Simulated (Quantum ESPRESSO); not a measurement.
## LiRh under changes of volume

One of the cells (13.179 Å³/atom); the others are scaled copies at fixed shape and fractional positions:

```xyz
2
Lattice="2.6523 0.0000 0.0000 -1.3262 2.2970 0.0000 0.0000 0.0000 4.3266" Properties=species:S:1:pos:R:3 pbc="T T T"
Rh    1.3262    0.7657    0.0000
Li    0.0000    0.0000    2.1633
```

The cell comes from a database or a generator and needn't be the stable form of this composition.

| Item | Value |
| --- | --- |
| Program | Quantum ESPRESSO 7.5 |
| Functional | LDA |
| Potentials or basis | GBRV 1.5 LDA |
| Cutoff | 612 eV |
| Density cutoff | 4898 eV |
| k mesh | 11 × 11 × 6 |
| Occupations | fermi-dirac, width 0.05 eV |
| Spin | no spin polarisation |

```csv
volume (Å³/atom),energy over the lowest point (meV/atom),pressure (GPa)
12.389,0.00,1.5
12.652,0.07,-1.5
12.916,4.78,-4.2
13.179,13.62,-6.5
13.443,26.11,-8.6
13.707,?,?
13.970,60.38,-12.1
```

What does the run at 13.707 Å³/atom give?

Energy over the lowest point 41.82 meV/atom; pressure -10.4 GPa.

Worked out: A Birch-Murnaghan fit of order 3 (a polynomial in V^(-2/3)) to the other rows has its minimum at 12.52 Å³/atom with B0 = V·E''(V) = 143 GPa and B' = 4.8 at fixed shape and positions, which overstates the stiffness. It gives 41.85 meV/atom at 13.707 Å³/atom, against the run's 41.82, and -dE/dV = -10.5 GPa, against -10.4.

Energies are extrapolated to zero smearing.

Cost: 7 timed runs behind this (LDA single point; inputs of 2 atoms) needed 5.4 to 5.6 s of wall time each (median 5.5 s), on 2 MPI ranks of AMD EPYC 9R45 (Zen 5). Launch command: `OMP_NUM_THREADS=1 mpirun -n 2 pw.x -nk 2 -in pw.in > pw.out`. The hosts were shared with other jobs.
